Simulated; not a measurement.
**Cd3Ag: single points about a listed cell**

A set of self-consistent runs on Cd3Ag under distortions along a subgroup's directions, swapped elements, distortions that keep the symmetry, to map its energy surface near the listed cell.

Method: DFT PBEsol, scalar-relativistic, plane waves, PAW.

## (1) The starting structure

Symmetry: P-6m2, No. 187, hexagonal system. Conventional cell: a = 3.105 Å, b = 3.105 Å, c = 9.646 Å, α = 90.00°, β = 90.00°, γ = 120.00°. Around Cd (site symmetry -6m2) lie 12 Cd at 3.10 to 3.11 Å. Cd (site symmetry 3m) is surrounded by 3 Ag at 2.91 Å and 9 Cd at 3.10 to 3.11 Å. Around Ag (site symmetry -6m2) lie 6 Cd at 2.91 Å and 6 Ag at 3.11 Å.

As a file:

```
Cd Ag
1.0
     3.10501    0.00000    0.00000
    -1.55251    2.68902    0.00000
     0.00000    0.00000    9.64634
Cd Ag
3 1
Cartesian
  0.0000 0.0000 4.8232
  1.5525 0.8963 2.2940
  1.5525 0.8963 7.3523
  0.0000 0.0000 0.0000
```

The structure comes from the Materials Project (structure only).

## (2) Substitution of an element: Ag → Rh, probe on a coarse mesh

What differs from the listed cell: Rh takes all sites of Ag, and lengths are scaled by 0.997 as a first guess of the size; strain xx, yy, zz, yz, xz, xy = -1.7, -1.7, -1.7, +0.0, +0.0, +0.0 %.

File input.yaml:

```yaml
crystal:
  lattice:
    - [3.0433570906, 0.0, 0.0]
    - [-1.5216785454, 2.6356245534, 0.0]
    - [0.0, 0.0, 9.4547913037]
  atoms:
    - { symbol: Cd, position: [0.0, 0.0, 0.5] }
    - { symbol: Cd, position: [0.66666667, 0.33333333, 0.23780994] }
    - { symbol: Cd, position: [0.66666667, 0.33333333, 0.76219006] }
    - { symbol: Rh, position: [0.0, 0.0, 0.0] }
basis:
  ecutwfc: 420
kpoints:
  mp_grid: { grid: [6, 6, 2] }
hamiltonian:
  xc: pbesol
scf:
  occupations: { method: gaussian, width: 0.1 }
output:
  forces: true
  stress: true
  eigenvalues: true
```

What it wrote (excerpt; [...] marks lines left out):

```text
[...]
SCF converged after 6 iterations
Free energy (F): -30890.642928 eV
[...]
E sigma→0 (E₀):  -30890.633476 eV
Entropy (-TS):   -0.018903 eV (-4.726 meV/atom)
Fermi energy:    16.196109 eV
[...]
--- Forces (eV/Å), atoms counted from 1 ---
  atom   1  Cd     0.00000000     0.00000000     0.00000000
  atom   2  Cd    -0.00000000     0.00000000    -0.92452179
  atom   3  Cd    -0.00000000     0.00000000     0.92452179
  atom   4  Rh     0.00000000     0.00000000     0.00000000
[...]
--- Stress (GPa, compression-positive) ---
       -5.846730      -0.000000       0.000000
       -0.000000      -5.846730       0.000000
        0.000000       0.000000      -3.350485
  P = ⅓ Tr σ = -5.0146 GPa (-50.146 kbar)
--- Band table (eV; the first three rows and the last of 14) ---
[...]
```

It took 1.2 s on 1 thread of an x86-64 CPU, shared host; peak memory 0.37 GiB.

## (3) One element swapped: Ag → Rh

input.yaml, as its differences from that of step 2:

```diff
@@ -13,3 +13,3 @@
 kpoints:
-  mp_grid: { grid: [6, 6, 2] }
+  mp_grid: { grid: [15, 15, 6] }
 hamiltonian:
```

What it wrote (excerpt; [...] marks lines left out):

```text
Warning: RAYON_NUM_THREADS=1 ignored (pool sized by the plan → 1); use --threads N
[...]
Pseudopotentials: kind: paw
Pseudopotential: Cd, paw, valence charge 20, recommended cutoff 420 eV (normal), Cd.paw
Pseudopotential: Rh, paw, valence charge 17, recommended cutoff 420 eV (normal), Rh.paw
Functional definition: PBEsol
[...]
Crystal: 4 atoms, lattice volume = 75.838 Å³
Basis set: ecut = 420 eV, 1483 PW (Γ), exchange–correlation on 48×48×128 points (8 copies of the dense FFT grid, shifted against one another)
Bands: 47, of which v1, the nominal top of the filled ones, is band 39 counted from 1 (38 counted from 0)
Symmetry: 12 space group operations
Space group: P-6m2 (ITA 187), of the structure as read, at distance tolerance 4.2e-5 Å
k-points: 108 of 1350 (time reversal used)
[...]
SCF iter   1: F=—  HF=-30890.758375 eV  |F-HF|=—  |Δ(HF+E_count)|=         —  Δρ=1.01e-2  dr2=6.63e-2  ethr=1.77e-3  ⟨swp⟩=6.1  Hψ=17325  notcnv=0  defer=51
[...]
SCF iter   8: F=-30890.742535 eV  HF=-30890.742535 eV  |F-HF|=9.84e-9  |Δ(HF+E_count)|=   2.17e-8  Δρ=4.03e-6  dr2=1.48e-8  ethr=1.30e-10  ⟨swp⟩=8.7  Hψ=19021  notcnv=0
[...]
SCF converged after 8 iterations
Free energy (F): -30890.742535 eV
[...]
E sigma→0 (E₀):  -30890.738306 eV
Entropy (-TS):   -0.008458 eV (-2.115 meV/atom)
Fermi energy:    16.239649 eV
[...]
--- Forces (eV/Å), atoms counted from 1 ---
  atom   1  Cd     0.00000000     0.00000000     0.00000000
  atom   2  Cd    -0.00000000    -0.00000000    -0.79574599
  atom   3  Cd    -0.00000000    -0.00000000     0.79574599
  atom   4  Rh     0.00000000     0.00000000     0.00000000
[...]
--- Stress (GPa, compression-positive) ---
       -5.480447      -0.000000       0.000000
        0.000000      -5.480447       0.000000
        0.000000       0.000000      -5.615175
  P = ⅓ Tr σ = -5.5254 GPa (-55.254 kbar)
--- Band table (eV; the first three rows and the last of 108) ---
[...]
```

Wall time 8.1 s (1 thread of an x86-64 CPU, shared host); peak memory 0.54 GiB.

## (4) A distortion that keeps the symmetry

The change: strain xx, yy, zz, yz, xz, xy = -1.8, -1.8, +1.2, +0.0, +0.0, +0.0 %; atoms moved by 0.03 Å root mean square, at most 0.04 Å.

File input.yaml:

```yaml
crystal:
  lattice:
    - [3.0483785387, 0.0, 0.0]
    - [-1.5241892694, 2.6399732549, 0.0]
    - [0.0, 0.0, 9.7597816464]
  atoms:
    - { symbol: Cd, position: [0.0, 0.0, 0.5] }
    - { symbol: Cd, position: [0.66666667, 0.33333333, 0.2334117533] }
    - { symbol: Cd, position: [0.66666667, 0.33333333, 0.7665882467] }
    - { symbol: Ag, position: [0.0, 0.0, 0.0] }
basis:
  ecutwfc: 420
kpoints:
  mp_grid: { grid: [15, 15, 6] }
hamiltonian:
  xc: pbesol
scf:
  occupations: { method: gaussian, width: 0.1 }
output:
  forces: true
  stress: true
  eigenvalues: true
```

What it wrote (excerpt; [...] marks lines left out):

```text
Warning: RAYON_NUM_THREADS=1 ignored (pool sized by the plan → 1); use --threads N
[...]
[... 2 set-up lines as earlier in the session ...]
Pseudopotential: Ag, paw, valence charge 19, recommended cutoff 420 eV (normal), Ag.paw
[... 1 set-up line as earlier in the session ...]
[...]
Crystal: 4 atoms, lattice volume = 78.543 Å³
Basis set: ecut = 420 eV, 1521 PW (Γ), exchange–correlation on 48×48×144 points (8 copies of the dense FFT grid, shifted against one another)
Bands: 48, of which v1, the nominal top of the filled ones, is band 40 counted from 1 (39 counted from 0)
[... 1 set-up line as earlier in the session ...]
Space group: P-6m2 (ITA 187), of the structure as read, at distance tolerance 4.3e-5 Å
k-points: 108 of 1350 (time reversal used)
[...]
SCF iter   1: F=—  HF=-32074.574574 eV  |F-HF|=—  |Δ(HF+E_count)|=         —  Δρ=6.95e-3  dr2=4.25e-2  ethr=1.77e-3  ⟨swp⟩=6.7  Hψ=18117  notcnv=0  defer=30
[...]
SCF iter   8: F=-32074.563778 eV  HF=-32074.563778 eV  |F-HF|=4.00e-9  |Δ(HF+E_count)|=   1.39e-8  Δρ=2.42e-6  dr2=7.55e-9  ethr=1.27e-10  ⟨swp⟩=7.8  Hψ=18865  notcnv=0
[...]
SCF converged after 8 iterations
Free energy (F): -32074.563778 eV
[...]
E sigma→0 (E₀):  -32074.560437 eV
Entropy (-TS):   -0.006681 eV (-1.670 meV/atom)
Fermi energy:    15.895060 eV
[...]
--- Forces (eV/Å), atoms counted from 1 ---
  atom   1  Cd    -0.00000000     0.00000000     0.00000000
  atom   2  Cd     0.00000000     0.00000000     0.17673241
  atom   3  Cd     0.00000000     0.00000000    -0.17673241
  atom   4  Ag     0.00000000    -0.00000000     0.00000000
[...]
--- Stress (GPa, compression-positive) ---
       -0.045603       0.000000      -0.000000
        0.000000      -0.045603      -0.000000
       -0.000000      -0.000000      -2.092661
  P = ⅓ Tr σ = -0.7280 GPa (-7.280 kbar)
--- Band table (eV; the first three rows and the last of 108) ---
[...]
```

It took 8.8 s on 1 thread of an x86-64 CPU, shared host; peak memory 0.56 GiB.

## (5) One element swapped: Ag → Rh, probe on a coarse mesh

Against the listed cell: Rh takes all sites of Ag, and lengths are scaled by 0.997 as a first guess of the size; strain xx, yy, zz, yz, xz, xy = -1.1, -1.1, -1.1, +0.0, +0.0, +0.0 %.

File input.yaml:

```yaml
crystal:
  lattice:
    - [3.060412346, 0.0, 0.0]
    - [-1.530206173, 2.6503948377, 0.0]
    - [0.0, 0.0, 9.5077768307]
  atoms:
    - { symbol: Cd, position: [0.0, 0.0, 0.5] }
    - { symbol: Cd, position: [0.66666667, 0.33333333, 0.23780994] }
    - { symbol: Cd, position: [0.66666667, 0.33333333, 0.76219006] }
    - { symbol: Rh, position: [0.0, 0.0, 0.0] }
basis:
  ecutwfc: 420
kpoints:
  mp_grid: { grid: [6, 6, 2] }
hamiltonian:
  xc: pbesol
scf:
  occupations: { method: gaussian, width: 0.1 }
output:
  forces: true
  stress: true
  eigenvalues: true
```

What it wrote (excerpt; [...] marks lines left out):

```text
[...]
SCF converged after 7 iterations
Free energy (F): -30890.597537 eV
[...]
E sigma→0 (E₀):  -30890.588085 eV
Entropy (-TS):   -0.018904 eV (-4.726 meV/atom)
Fermi energy:    15.845734 eV
[...]
--- Forces (eV/Å), atoms counted from 1 ---
  atom   1  Cd     0.00000000    -0.00000000     0.00000000
  atom   2  Cd     0.00000000     0.00000000    -0.95816720
  atom   3  Cd     0.00000000     0.00000000     0.95816720
  atom   4  Rh     0.00000000    -0.00000000     0.00000000
[...]
--- Stress (GPa, compression-positive) ---
       -7.013820       0.000000       0.000000
        0.000000      -7.013820       0.000000
        0.000000       0.000000      -4.855025
  P = ⅓ Tr σ = -6.2942 GPa (-62.942 kbar)
--- Band table (eV; the first three rows and the last of 14) ---
[...]
```

Wall time 1.2 s (1 thread of an x86-64 CPU, shared host); peak memory 0.36 GiB.

## (6) One element swapped: Ag → Rh

input.yaml, as its differences from that of step 5:

```diff
@@ -13,3 +13,3 @@
 kpoints:
-  mp_grid: { grid: [6, 6, 2] }
+  mp_grid: { grid: [15, 15, 6] }
 hamiltonian:
```

What it wrote (excerpt; [...] marks lines left out):

```text
Warning: RAYON_NUM_THREADS=1 ignored (pool sized by the plan → 1); use --threads N
[...]
[... 4 set-up lines as earlier in the session ...]
[...]
Crystal: 4 atoms, lattice volume = 77.120 Å³
Basis set: ecut = 420 eV, 1483 PW (Γ), exchange–correlation on 48×48×128 points (8 copies of the dense FFT grid, shifted against one another)
Bands: 47, of which v1, the nominal top of the filled ones, is band 39 counted from 1 (38 counted from 0)
[... 2 set-up lines as earlier in the session ...]
k-points: 108 of 1350 (time reversal used)
[...]
SCF iter   1: F=—  HF=-30890.709898 eV  |F-HF|=—  |Δ(HF+E_count)|=         —  Δρ=1.06e-2  dr2=7.75e-2  ethr=1.77e-3  ⟨swp⟩=6.1  Hψ=17376  notcnv=0  defer=44
[...]
SCF iter   8: F=-30890.693166 eV  HF=-30890.693166 eV  |F-HF|=1.26e-8  |Δ(HF+E_count)|=   2.07e-8  Δρ=3.76e-6  dr2=1.70e-8  ethr=1.30e-10  ⟨swp⟩=8.7  Hψ=19128  notcnv=0
[...]
SCF converged after 8 iterations
Free energy (F): -30890.693166 eV
[...]
E sigma→0 (E₀):  -30890.688792 eV
Entropy (-TS):   -0.008747 eV (-2.187 meV/atom)
Fermi energy:    15.883580 eV
[...]
--- Forces (eV/Å), atoms counted from 1 ---
  atom   1  Cd     0.00000000    -0.00000000     0.00000000
  atom   2  Cd     0.00000000     0.00000000    -0.83088260
  atom   3  Cd     0.00000000     0.00000000     0.83088260
  atom   4  Rh     0.00000000    -0.00000000     0.00000000
[...]
--- Stress (GPa, compression-positive) ---
       -6.652778       0.000000       0.000000
        0.000000      -6.652778       0.000000
        0.000000       0.000000      -7.061313
  P = ⅓ Tr σ = -6.7890 GPa (-67.890 kbar)
--- Band table (eV; the first three rows and the last of 108) ---
[...]
```

Run time: 8 s. Hardware: 1 thread of an x86-64 CPU, shared host; peak memory 0.56 GiB.

## (7) A distortion that keeps the symmetry

Against the listed cell: strain xx, yy, zz, yz, xz, xy = +1.6, +1.6, +0.1, +0.0, +0.0, +0.0 %; atoms moved by 0.10 Å root mean square, at most 0.14 Å.

File input.yaml:

```yaml
crystal:
  lattice:
    - [3.1546631677, 0.0, 0.0]
    - [-1.5773315839, 2.7320184437, 0.0]
    - [0.0, 0.0, 9.6558905573]
  atoms:
    - { symbol: Cd, position: [0.0, 0.0, 0.5] }
    - { symbol: Cd, position: [0.66666667, 0.33333333, 0.2231493178] }
    - { symbol: Cd, position: [0.66666667, 0.33333333, 0.7768506822] }
    - { symbol: Ag, position: [0.0, 0.0, 0.0] }
basis:
  ecutwfc: 420
kpoints:
  mp_grid: { grid: [15, 15, 6] }
hamiltonian:
  xc: pbesol
scf:
  occupations: { method: gaussian, width: 0.1 }
output:
  forces: true
  stress: true
  eigenvalues: true
```

What it wrote (excerpt; [...] marks lines left out):

```text
Warning: RAYON_NUM_THREADS=1 ignored (pool sized by the plan → 1); use --threads N
[...]
[... 4 set-up lines as earlier in the session ...]
[...]
Crystal: 4 atoms, lattice volume = 83.220 Å³
Basis set: ecut = 420 eV, 1593 PW (Γ), exchange–correlation on 48×48×144 points (8 copies of the dense FFT grid, shifted against one another)
Bands: 48, of which v1, the nominal top of the filled ones, is band 40 counted from 1 (39 counted from 0)
[... 1 set-up line as earlier in the session ...]
Space group: P-6m2 (ITA 187), of the structure as read, at distance tolerance 4.4e-5 Å
k-points: 108 of 1350 (time reversal used)
[...]
SCF iter   1: F=—  HF=-32074.446429 eV  |F-HF|=—  |Δ(HF+E_count)|=         —  Δρ=7.06e-3  dr2=3.75e-2  ethr=1.77e-3  ⟨swp⟩=6.7  Hψ=18141  notcnv=0  defer=40
[...]
SCF iter   8: F=-32074.435658 eV  HF=-32074.435658 eV  |F-HF|=8.44e-10  |Δ(HF+E_count)|=   8.54e-9  Δρ=1.96e-6  dr2=3.55e-9  ethr=1.27e-10  ⟨swp⟩=7.6  Hψ=18467  notcnv=0
[...]
SCF converged after 8 iterations
Free energy (F): -32074.435658 eV
[...]
E sigma→0 (E₀):  -32074.433182 eV
Entropy (-TS):   -0.004951 eV (-1.238 meV/atom)
Fermi energy:    14.783483 eV
[...]
--- Forces (eV/Å), atoms counted from 1 ---
  atom   1  Cd    -0.00000000    -0.00000000     0.00000000
  atom   2  Cd     0.00000000     0.00000000     0.58643652
  atom   3  Cd     0.00000000     0.00000000    -0.58643652
  atom   4  Ag     0.00000000    -0.00000000     0.00000000
[...]
--- Stress (GPa, compression-positive) ---
       -3.277002      -0.000000       0.000000
       -0.000000      -3.277002       0.000000
        0.000000       0.000000      -2.262801
  P = ⅓ Tr σ = -2.9389 GPa (-29.389 kbar)
--- Band table (eV; the first three rows and the last of 108) ---
[...]
```

It took 9.4 s on 1 thread of an x86-64 CPU, shared host; peak memory 0.58 GiB.

## (8) Summary of results

```
step                                  case  energy (meV/atom)  pressure (GPa)  largest force (eV/Å)  gap on the mesh (eV)
   3          one element swapped: Ag → Rh                n/a            -5.5                  0.80                  0.00
   4  a distortion that keeps the symmetry               +0.0            -0.7                  0.18                  0.00
   6          one element swapped: Ag → Rh                n/a            -6.8                  0.83                  0.00
   7  a distortion that keeps the symmetry              +31.8            -2.9                  0.59                  0.00
```

Energies are counted from step 4, with the smearing taken to zero. Other atoms or functionals have another zero of energy (n/a). A gap of 0.00 means a metal on the mesh.

Among the distorted cells of the listed formula and level the largest force, 0.59 eV/Å, acts on Cd2 in step 7. The distorted cells of the listed formula and level are metallic on the mesh.
